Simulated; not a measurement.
# GePNH (quartet): PBE, r2SCAN, PBE0, B3LYP, BHLYP over vertical spin and charge gaps and displaced geometries, cc-pVDZ, part 2 of 3

Gaussian basis; cc-pVDZ, all electrons in the functionals.

## Step 15: r2SCAN, displaced geometry v2

in.yaml reads:

```yaml
crystal:
  periodic: [false, false, false]
  atoms:
    - {symbol: Ge, position_ang: [0.053512, -0.086838, 0.999719]}
    - {symbol: P, position_ang: [-0.111362, 0.547847, -1.243489]}
    - {symbol: N, position_ang: [-0.034741, -0.698982, -2.205319]}
    - {symbol: H, position_ang: [0.048367, -0.863681, -3.189491]}
basis:
  gaussian: {orbitals: cc-pVDZ}
magnetization: {spin_polarized: true, initial_magnetization: 3}
hamiltonian: {xc: {name: r2SCAN}}
output: {forces: true}
```

Run with:

```
$ dft run in.yaml --threads 1 --pin off --events-out ev --progress --plain --max-ram 2393MiB
```

Log:

```text
Functional definition: r2SCAN
  name "r2SCAN"
  cite "Furness, Kaplan, Ning, Perdew & Sun, J. Phys. Chem. Lett. 11, 8208 (2020) doi:10.1021/acs.jpclett.0c02405"
  cite "Furness, Kaplan, Ning, Perdew & Sun, J. Phys. Chem. Lett. 11, 9248 (2020) doi:10.1021/acs.jpclett.0c03077"
  parent r2scan
  parameter k0 = 0.174
  parameter k1 = 0.065
  parameter a1 = 4.9479
  exchange = r2scan_x(k0 = k0, k1 = k1, a1 = a1)
  correlation = r2scan_c
701 factors; integrals over basis functions are off by at most 1.2e-3 eV
mean field evaluation 1: about -67299.3462 eV, gradient 4.3e1 eV
mean field evaluation 2: about -67199.4206 eV, gradient 1.1e2 eV
mean field evaluation 4: about -67302.8130 eV, gradient 2.4e1 eV
mean field evaluation 8: about -67308.0526 eV, gradient 3.9e-1 eV
mean field evaluation 16: about -67308.0547 eV, gradient 4.8e-4 eV
mean field -67308.05472275 eV, -2473.5253880230 hartree, gradient 4.1e-5 eV, S^2 3.767552; 1 other end points of the search recorded, 0 dependent functions left out
the calculation of the forces begins
reference -67308.05473259 eV, -2473.5253883846 hartree; 29, 26 occupied and 35, 38 virtual orbitals, 701 factors
Total energy: -67308.05473259 eV, -2473.5253883846 hartree
Atom 0 at     0.053512    -0.086838     0.999719 Å, force    -0.006384    -0.054391     0.117461 eV/Å
Atom 1 at    -0.111362     0.547847    -1.243489 Å, force    -0.009075     0.155433    -0.176003 eV/Å
Atom 2 at    -0.034741    -0.698982    -2.205319 Å, force     0.000129    -0.088547     0.878297 eV/Å
Atom 3 at     0.048367    -0.863681    -3.189491 Å, force     0.015330    -0.012495    -0.819755 eV/Å
Dipole moment:     0.016436     0.057198    -0.371045 e Å
```

It took 8 s on 1 thread of Arm Neoverse V2, shared host.

From the report: ⟨S²⟩ of the determinant 3.768 (pure quartet: 3.75).

From charge 0, quartet: -15.1 meV.

## Step 16: PBE0, charge 0, quartet

in.yaml reads:

```yaml
crystal:
  periodic: [false, false, false]
  atoms:
    - {symbol: Ge, position_ang: [0.000000, -0.088165, 1.003333]}
    - {symbol: P, position_ang: [0.000000, 0.538146, -1.251469]}
    - {symbol: N, position_ang: [0.000000, -0.676259, -2.205119]}
    - {symbol: H, position_ang: [0.000000, -0.785688, -3.207505]}
basis:
  gaussian: {orbitals: cc-pVDZ}
magnetization: {spin_polarized: true, initial_magnetization: 3}
hamiltonian: {xc: {name: PBE0}}
output: {orbitals: {seedname: orbitals}}
```

Same command.

Log, cut to the lines that bear on the results:

```text
Functional definition: PBE0
  name "PBE0"
  cite "Adamo & Barone, J. Chem. Phys. 110, 6158 (1999) doi:10.1063/1.478522"
  cite "Perdew, Burke & Ernzerhof, Phys. Rev. Lett. 77, 3865 (1996) doi:10.1103/PhysRevLett.77.3865"
  parent pbe
[...]
701 factors; integrals over basis functions are off by at most 1.3e-3 eV
[...]
mean field -67297.40009076 eV, -2473.1338375193 hartree, gradient 4.9e-5 eV, S^2 3.766960; 0 other end points of the search recorded, 0 dependent functions left out
reference -67297.40011445 eV, -2473.1338383898 hartree; 29, 26 occupied and 35, 38 virtual orbitals, 701 factors
Total energy: -67297.40011445 eV, -2473.1338383898 hartree
```

Wall time 3.8 s (1 thread of Arm Neoverse V2, shared host).

From the report: ⟨S²⟩ of the determinant 3.767 (pure quartet: 3.75).

## Step 17: PBE0, charge 0, doublet

in.yaml: that of step 16 with these lines changed.

```diff
@@ -9,4 +9,4 @@
   gaussian: {orbitals: cc-pVDZ}
-magnetization: {spin_polarized: true, initial_magnetization: 3}
+magnetization: {spin_polarized: true, initial_magnetization: 1}
 hamiltonian: {xc: {name: PBE0}}
-output: {orbitals: {seedname: orbitals}}
+output: {forces: true, orbitals: {seedname: orbitals}}
```

Launched as before.

Log:

```text
Functional definition: PBE0
  name "PBE0"
  cite "Adamo & Barone, J. Chem. Phys. 110, 6158 (1999) doi:10.1063/1.478522"
  cite "Perdew, Burke & Ernzerhof, Phys. Rev. Lett. 77, 3865 (1996) doi:10.1103/PhysRevLett.77.3865"
  parent pbe
  parameter a = 0.25
  parameter kappa = 0.804
  parameter beta = 0.06672455060314922
  exchange = (1 - a)*pbe_x(kappa = kappa, mu = beta*pi^2/3) + a*exact_x
  correlation = pbe_c(beta = beta)
701 factors; integrals over basis functions are off by at most 1.3e-3 eV
mean field evaluation 1: about -67287.7394 eV, gradient 4.3e1 eV
mean field evaluation 2: about -67175.9164 eV, gradient 1.1e2 eV
mean field evaluation 4: about -67291.2255 eV, gradient 2.5e1 eV
mean field evaluation 8: about -67297.2224 eV, gradient 3.5e-1 eV
mean field evaluation 16: about -67297.3036 eV, gradient 1.2e-1 eV
mean field evaluation 32: about -67295.0781 eV, gradient 1.5e1 eV
mean field evaluation 64: about -67199.4411 eV, gradient 1.0e2 eV
mean field evaluation 96: about -67297.3918 eV, gradient 5.9e-5 eV
mean field evaluation 128: about -67297.0517 eV, gradient 3.3e-1 eV
mean field evaluation 160: about -67297.3406 eV, gradient 1.9e0 eV
mean field -67297.39182373 eV, -2473.1335337114 hartree, gradient 7.7e-6 eV, S^2 1.261416; 12 other end points of the search recorded, 0 dependent functions left out
the calculation of the forces begins
reference -67297.39184702 eV, -2473.1335345676 hartree; 28, 27 occupied and 36, 37 virtual orbitals, 701 factors
Total energy: -67297.39184702 eV, -2473.1335345676 hartree
Atom 0 at     0.000000    -0.088165     1.003333 Å, force     0.000000     0.244616    -0.139456 eV/Å
Atom 1 at     0.000000     0.538146    -1.251469 Å, force    -0.000000     1.222495     1.074454 eV/Å
Atom 2 at     0.000000    -0.676259    -2.205119 Å, force     0.000000    -2.143963    -0.483585 eV/Å
Atom 3 at     0.000000    -0.785688    -3.207505 Å, force    -0.000000     0.676851    -0.451413 eV/Å
Dipole moment:    -0.000000     0.030127    -0.147724 e Å
```

It took 28 s on 1 thread of Arm Neoverse V2, shared host.

From the report: ⟨S²⟩ of the determinant 1.261 (pure doublet: 0.75). The determinant is far from a pure spin state, so its energy mixes those of several spin states (harmless only where they are near-degenerate, as at dissociation).

From charge 0, quartet: +8.3 meV.

## Step 18: PBE0, charge 0, sextet

in.yaml: that of step 17 with these lines changed.

```diff
@@ -9,4 +9,4 @@
   gaussian: {orbitals: cc-pVDZ}
-magnetization: {spin_polarized: true, initial_magnetization: 1}
+magnetization: {spin_polarized: true, initial_magnetization: 5}
 hamiltonian: {xc: {name: PBE0}}
-output: {forces: true, orbitals: {seedname: orbitals}}
+output: {orbitals: {seedname: orbitals}}
```

Launched as before.

Log, cut to the lines that bear on the results:

```text
Functional definition: PBE0
  name "PBE0"
  cite "Adamo & Barone, J. Chem. Phys. 110, 6158 (1999) doi:10.1063/1.478522"
  cite "Perdew, Burke & Ernzerhof, Phys. Rev. Lett. 77, 3865 (1996) doi:10.1103/PhysRevLett.77.3865"
  parent pbe
[...]
701 factors; integrals over basis functions are off by at most 1.3e-3 eV
[...]
mean field -67293.38592141 eV, -2472.9863195164 hartree, gradient 1.5e-5 eV, S^2 8.758333; 1 other end points of the search recorded, 0 dependent functions left out
reference -67293.38594543 eV, -2472.9863203992 hartree; 30, 25 occupied and 34, 39 virtual orbitals, 701 factors
Total energy: -67293.38594543 eV, -2472.9863203992 hartree
```

Wall time 6 s (1 thread of Arm Neoverse V2, shared host).

From the report: ⟨S²⟩ of the determinant 8.758 (pure sextet: 8.75).

From charge 0, quartet: +4014.2 meV.

## Step 19: PBE0, charge 1, triplet

in.yaml: that of step 18 with these lines changed.

```diff
@@ -9,3 +9,4 @@
   gaussian: {orbitals: cc-pVDZ}
-magnetization: {spin_polarized: true, initial_magnetization: 5}
+total_charge: 1
+magnetization: {spin_polarized: true, initial_magnetization: 2}
 hamiltonian: {xc: {name: PBE0}}
```

The command is unchanged.

Log, cut to the lines that bear on the results:

```text
Functional definition: PBE0
  name "PBE0"
  cite "Adamo & Barone, J. Chem. Phys. 110, 6158 (1999) doi:10.1063/1.478522"
  cite "Perdew, Burke & Ernzerhof, Phys. Rev. Lett. 77, 3865 (1996) doi:10.1103/PhysRevLett.77.3865"
  parent pbe
[...]
701 factors; integrals over basis functions are off by at most 1.3e-3 eV
[...]
mean field -67290.13093789 eV, -2472.8667010784 hartree, gradient 2.4e-5 eV, S^2 2.029740; 3 other end points of the search recorded, 0 dependent functions left out
reference -67290.13095984 eV, -2472.8667018852 hartree; 28, 26 occupied and 36, 38 virtual orbitals, 701 factors
Total energy: -67290.13095984 eV, -2472.8667018852 hartree
```

It took 4.8 s on 1 thread of Arm Neoverse V2, shared host.

From the report: ⟨S²⟩ of the determinant 2.030 (pure triplet: 2.00).

From charge 0, quartet: +7269.2 meV.

## Step 20: PBE0, charge 1, quintet

in.yaml: that of step 19 with these lines changed.

```diff
@@ -10,4 +10,4 @@
 total_charge: 1
-magnetization: {spin_polarized: true, initial_magnetization: 2}
+magnetization: {spin_polarized: true, initial_magnetization: 4}
 hamiltonian: {xc: {name: PBE0}}
-output: {orbitals: {seedname: orbitals}}
+output: {forces: true, orbitals: {seedname: orbitals}}
```

Launched as before.

Log:

```text
Functional definition: PBE0
  name "PBE0"
  cite "Adamo & Barone, J. Chem. Phys. 110, 6158 (1999) doi:10.1063/1.478522"
  cite "Perdew, Burke & Ernzerhof, Phys. Rev. Lett. 77, 3865 (1996) doi:10.1103/PhysRevLett.77.3865"
  parent pbe
  parameter a = 0.25
  parameter kappa = 0.804
  parameter beta = 0.06672455060314922
  exchange = (1 - a)*pbe_x(kappa = kappa, mu = beta*pi^2/3) + a*exact_x
  correlation = pbe_c(beta = beta)
701 factors; integrals over basis functions are off by at most 1.3e-3 eV
mean field evaluation 1: about -67264.3087 eV, gradient 6.4e1 eV
mean field evaluation 2: about -67072.9135 eV, gradient 1.3e2 eV
mean field evaluation 4: about -67280.0198 eV, gradient 2.7e1 eV
mean field evaluation 8: about -67287.0040 eV, gradient 4.3e-1 eV
mean field evaluation 16: about -67287.0983 eV, gradient 3.4e-3 eV
mean field evaluation 32: about -67286.9688 eV, gradient 6.1e-1 eV
mean field -67287.09831412 eV, -2472.7552542105 hartree, gradient 1.2e-5 eV, S^2 6.010991; 4 other end points of the search recorded, 0 dependent functions left out
the calculation of the forces begins
reference -67287.09833806 eV, -2472.7552550904 hartree; 29, 25 occupied and 35, 39 virtual orbitals, 701 factors
Total energy: -67287.09833806 eV, -2472.7552550904 hartree
Atom 0 at     0.000000    -0.088165     1.003333 Å, force     0.000000     0.065237    -0.852847 eV/Å
Atom 1 at     0.000000     0.538146    -1.251469 Å, force     0.000000     3.400105     3.317318 eV/Å
Atom 2 at     0.000000    -0.676259    -2.205119 Å, force    -0.000000    -3.293328    -1.575931 eV/Å
Atom 3 at     0.000000    -0.785688    -3.207505 Å, force    -0.000000    -0.172014    -0.888540 eV/Å
Dipole moment:    -0.000000    -0.076634    -0.533698 e Å
```

Wall time 7 s (1 thread of Arm Neoverse V2, shared host).

From the report: ⟨S²⟩ of the determinant 6.011 (pure quintet: 6.00).

From charge 0, quartet: +10301.8 meV.

## Step 21: PBE0, displaced geometry v1

in.yaml reads:

```yaml
crystal:
  periodic: [false, false, false]
  atoms:
    - {symbol: Ge, position_ang: [-0.004874, -0.088880, 1.012797]}
    - {symbol: P, position_ang: [-0.005708, 0.521288, -1.253158]}
    - {symbol: N, position_ang: [0.042256, -0.633807, -2.249421]}
    - {symbol: H, position_ang: [-0.060521, -0.806050, -3.222005]}
basis:
  gaussian: {orbitals: cc-pVDZ}
magnetization: {spin_polarized: true, initial_magnetization: 3}
hamiltonian: {xc: {name: PBE0}}
output: {forces: true, orbitals: {seedname: orbitals}}
```

Same command.

Log:

```text
Functional definition: PBE0
  name "PBE0"
  cite "Adamo & Barone, J. Chem. Phys. 110, 6158 (1999) doi:10.1063/1.478522"
  cite "Perdew, Burke & Ernzerhof, Phys. Rev. Lett. 77, 3865 (1996) doi:10.1103/PhysRevLett.77.3865"
  parent pbe
  parameter a = 0.25
  parameter kappa = 0.804
  parameter beta = 0.06672455060314922
  exchange = (1 - a)*pbe_x(kappa = kappa, mu = beta*pi^2/3) + a*exact_x
  correlation = pbe_c(beta = beta)
701 factors; integrals over basis functions are off by at most 1.2e-3 eV
mean field evaluation 1: about -67290.3191 eV, gradient 3.9e1 eV
mean field evaluation 2: about -67227.1868 eV, gradient 9.7e1 eV
mean field evaluation 4: about -67296.6758 eV, gradient 8.1e0 eV
mean field evaluation 8: about -67297.2519 eV, gradient 5.6e-1 eV
mean field evaluation 16: about -67297.3468 eV, gradient 2.1e-3 eV
mean field -67297.34676978 eV, -2473.1318780096 hartree, gradient 7.3e-5 eV, S^2 3.765394; 2 other end points of the search recorded, 0 dependent functions left out
the calculation of the forces begins
reference -67297.34679335 eV, -2473.1318788756 hartree; 29, 26 occupied and 35, 38 virtual orbitals, 701 factors
Total energy: -67297.34679335 eV, -2473.1318788756 hartree
Atom 0 at    -0.004874    -0.088880     1.012797 Å, force     0.020820    -0.134392     0.146985 eV/Å
Atom 1 at    -0.005708     0.521288    -1.253158 Å, force    -0.073442     1.714793     0.979366 eV/Å
Atom 2 at     0.042256    -0.633807    -2.249421 Å, force     0.107477    -1.464893    -0.133878 eV/Å
Atom 3 at    -0.060521    -0.806050    -3.222005 Å, force    -0.054856    -0.115507    -0.992473 eV/Å
Dipole moment:    -0.039679     0.057134    -0.373424 e Å
```

Wall time 4.5 s (1 thread of Arm Neoverse V2, shared host).

From the report: ⟨S²⟩ of the determinant 3.765 (pure quartet: 3.75).

From charge 0, quartet: +53.3 meV.

## Step 22: PBE0, displaced geometry v2

in.yaml reads:

```yaml
crystal:
  periodic: [false, false, false]
  atoms:
    - {symbol: Ge, position_ang: [0.053512, -0.086838, 0.999719]}
    - {symbol: P, position_ang: [-0.111362, 0.547847, -1.243489]}
    - {symbol: N, position_ang: [-0.034741, -0.698982, -2.205319]}
    - {symbol: H, position_ang: [0.048367, -0.863681, -3.189491]}
basis:
  gaussian: {orbitals: cc-pVDZ}
magnetization: {spin_polarized: true, initial_magnetization: 3}
hamiltonian: {xc: {name: PBE0}}
output: {forces: true, orbitals: {seedname: orbitals}}
```

Same command.

Log:

```text
Functional definition: PBE0
  name "PBE0"
  cite "Adamo & Barone, J. Chem. Phys. 110, 6158 (1999) doi:10.1063/1.478522"
  cite "Perdew, Burke & Ernzerhof, Phys. Rev. Lett. 77, 3865 (1996) doi:10.1103/PhysRevLett.77.3865"
  parent pbe
  parameter a = 0.25
  parameter kappa = 0.804
  parameter beta = 0.06672455060314922
  exchange = (1 - a)*pbe_x(kappa = kappa, mu = beta*pi^2/3) + a*exact_x
  correlation = pbe_c(beta = beta)
701 factors; integrals over basis functions are off by at most 1.2e-3 eV
mean field evaluation 1: about -67290.2228 eV, gradient 3.9e1 eV
mean field evaluation 2: about -67220.7935 eV, gradient 9.8e1 eV
mean field evaluation 4: about -67296.6254 eV, gradient 8.8e0 eV
mean field evaluation 8: about -67297.3109 eV, gradient 7.2e-1 eV
mean field evaluation 16: about -67297.4061 eV, gradient 2.5e-3 eV
mean field -67297.40605672 eV, -2473.1340567642 hartree, gradient 7.8e-5 eV, S^2 3.769824; 0 other end points of the search recorded, 0 dependent functions left out
the calculation of the forces begins
reference -67297.40608031 eV, -2473.1340576310 hartree; 29, 26 occupied and 35, 38 virtual orbitals, 701 factors
Total energy: -67297.40608031 eV, -2473.1340576310 hartree
Atom 0 at     0.053512    -0.086838     0.999719 Å, force    -0.003630    -0.061595     0.119326 eV/Å
Atom 1 at    -0.111362     0.547847    -1.243489 Å, force     0.004454    -0.087972    -0.378563 eV/Å
Atom 2 at    -0.034741    -0.698982    -2.205319 Å, force    -0.014150     0.151573     0.981216 eV/Å
Atom 3 at     0.048367    -0.863681    -3.189491 Å, force     0.013326    -0.002006    -0.721978 eV/Å
Dipole moment:     0.018595     0.063255    -0.329075 e Å
```

Wall time 4.5 s (1 thread of Arm Neoverse V2, shared host).

From the report: ⟨S²⟩ of the determinant 3.770 (pure quartet: 3.75).

From charge 0, quartet: -6.0 meV.

## Step 23: B3LYP, charge 0, quartet

in.yaml reads:

```yaml
crystal:
  periodic: [false, false, false]
  atoms:
    - {symbol: Ge, position_ang: [0.000000, -0.088165, 1.003333]}
    - {symbol: P, position_ang: [0.000000, 0.538146, -1.251469]}
    - {symbol: N, position_ang: [0.000000, -0.676259, -2.205119]}
    - {symbol: H, position_ang: [0.000000, -0.785688, -3.207505]}
basis:
  gaussian: {orbitals: cc-pVDZ}
magnetization: {spin_polarized: true, initial_magnetization: 3}
hamiltonian: {xc: {name: B3LYP}}
```

The command is unchanged.

Log, cut to the lines that bear on the results:

```text
Functional definition: B3LYP
  name "B3LYP"
  cite "Stephens, Devlin, Chabalowski & Frisch, J. Phys. Chem. 98, 11623 (1994) doi:10.1021/j100096a001"
  cite "Becke, Phys. Rev. A 38, 3098 (1988) doi:10.1103/PhysRevA.38.3098"
  cite "Lee, Yang & Parr, Phys. Rev. B 37, 785 (1988) doi:10.1103/PhysRevB.37.785"
  cite "Vosko, Wilk & Nusair, Can. J. Phys. 58, 1200 (1980) doi:10.1139/p80-159"
[...]
701 factors; integrals over basis functions are off by at most 1.3e-3 eV
[...]
mean field -67311.42938261 eV, -2473.6494044853 hartree, gradient 4.1e-5 eV, S^2 3.762844; 0 other end points of the search recorded, 0 dependent functions left out
reference -67311.42959369 eV, -2473.6494122424 hartree; 29, 26 occupied and 35, 38 virtual orbitals, 701 factors
Total energy: -67311.42959369 eV, -2473.6494122424 hartree
```

It took 3.4 s on 1 thread of Arm Neoverse V2, shared host.

From the report: ⟨S²⟩ of the determinant 3.763 (pure quartet: 3.75).

## Step 24: B3LYP, charge 0, doublet

in.yaml: that of step 23 with these lines changed.

```diff
@@ -9,3 +9,3 @@
   gaussian: {orbitals: cc-pVDZ}
-magnetization: {spin_polarized: true, initial_magnetization: 3}
+magnetization: {spin_polarized: true, initial_magnetization: 1}
 hamiltonian: {xc: {name: B3LYP}}
```

Same command.

Log, cut to the lines that bear on the results:

```text
Functional definition: B3LYP
  name "B3LYP"
  cite "Stephens, Devlin, Chabalowski & Frisch, J. Phys. Chem. 98, 11623 (1994) doi:10.1021/j100096a001"
  cite "Becke, Phys. Rev. A 38, 3098 (1988) doi:10.1103/PhysRevA.38.3098"
  cite "Lee, Yang & Parr, Phys. Rev. B 37, 785 (1988) doi:10.1103/PhysRevB.37.785"
  cite "Vosko, Wilk & Nusair, Can. J. Phys. 58, 1200 (1980) doi:10.1139/p80-159"
[...]
701 factors; integrals over basis functions are off by at most 1.3e-3 eV
[...]
mean field -67311.48752038 eV, -2473.6515410091 hartree, gradient 1.2e-5 eV, S^2 1.180905; 12 other end points of the search recorded, 0 dependent functions left out
reference -67311.48773345 eV, -2473.6515488391 hartree; 28, 27 occupied and 36, 37 virtual orbitals, 701 factors
Total energy: -67311.48773345 eV, -2473.6515488391 hartree
```

It took 25 s on 1 thread of Arm Neoverse V2, shared host.

From the report: ⟨S²⟩ of the determinant 1.181 (pure doublet: 0.75).

From charge 0, quartet: -58.1 meV.

## Step 25: B3LYP, charge 0, sextet

in.yaml: that of step 24 with these lines changed.

```diff
@@ -9,3 +9,3 @@
   gaussian: {orbitals: cc-pVDZ}
-magnetization: {spin_polarized: true, initial_magnetization: 1}
+magnetization: {spin_polarized: true, initial_magnetization: 5}
 hamiltonian: {xc: {name: B3LYP}}
```

The command is unchanged.

Log, cut to the lines that bear on the results:

```text
Functional definition: B3LYP
  name "B3LYP"
  cite "Stephens, Devlin, Chabalowski & Frisch, J. Phys. Chem. 98, 11623 (1994) doi:10.1021/j100096a001"
  cite "Becke, Phys. Rev. A 38, 3098 (1988) doi:10.1103/PhysRevA.38.3098"
  cite "Lee, Yang & Parr, Phys. Rev. B 37, 785 (1988) doi:10.1103/PhysRevB.37.785"
  cite "Vosko, Wilk & Nusair, Can. J. Phys. 58, 1200 (1980) doi:10.1139/p80-159"
[...]
701 factors; integrals over basis functions are off by at most 1.3e-3 eV
[...]
mean field -67307.15544328 eV, -2473.4923401118 hartree, gradient 1.8e-5 eV, S^2 8.756877; 1 other end points of the search recorded, 0 dependent functions left out
reference -67307.15565098 eV, -2473.4923477448 hartree; 30, 25 occupied and 34, 39 virtual orbitals, 701 factors
Total energy: -67307.15565098 eV, -2473.4923477448 hartree
```

Run time: 4.4 s. Hardware: 1 thread of Arm Neoverse V2, shared host.

From the report: ⟨S²⟩ of the determinant 8.757 (pure sextet: 8.75).

From charge 0, quartet: +4273.9 meV.

## Step 26: B3LYP, charge 1, triplet

in.yaml: that of step 25 with these lines changed.

```diff
@@ -9,3 +9,4 @@
   gaussian: {orbitals: cc-pVDZ}
-magnetization: {spin_polarized: true, initial_magnetization: 5}
+total_charge: 1
+magnetization: {spin_polarized: true, initial_magnetization: 2}
 hamiltonian: {xc: {name: B3LYP}}
```

Same command.

Log, cut to the lines that bear on the results:

```text
Functional definition: B3LYP
  name "B3LYP"
  cite "Stephens, Devlin, Chabalowski & Frisch, J. Phys. Chem. 98, 11623 (1994) doi:10.1021/j100096a001"
  cite "Becke, Phys. Rev. A 38, 3098 (1988) doi:10.1103/PhysRevA.38.3098"
  cite "Lee, Yang & Parr, Phys. Rev. B 37, 785 (1988) doi:10.1103/PhysRevB.37.785"
  cite "Vosko, Wilk & Nusair, Can. J. Phys. 58, 1200 (1980) doi:10.1139/p80-159"
[...]
701 factors; integrals over basis functions are off by at most 1.3e-3 eV
[...]
mean field -67304.27371312 eV, -2473.3864384821 hartree, gradient 2.7e-5 eV, S^2 2.022265; 3 other end points of the search recorded, 0 dependent functions left out
reference -67304.27390660 eV, -2473.3864455923 hartree; 28, 26 occupied and 36, 38 virtual orbitals, 701 factors
Total energy: -67304.27390660 eV, -2473.3864455923 hartree
```

It took 4.8 s on 1 thread of Arm Neoverse V2, shared host.

From the report: ⟨S²⟩ of the determinant 2.022 (pure triplet: 2.00).

From charge 0, quartet: +7155.7 meV.

(Continued in part 3 of 3.)
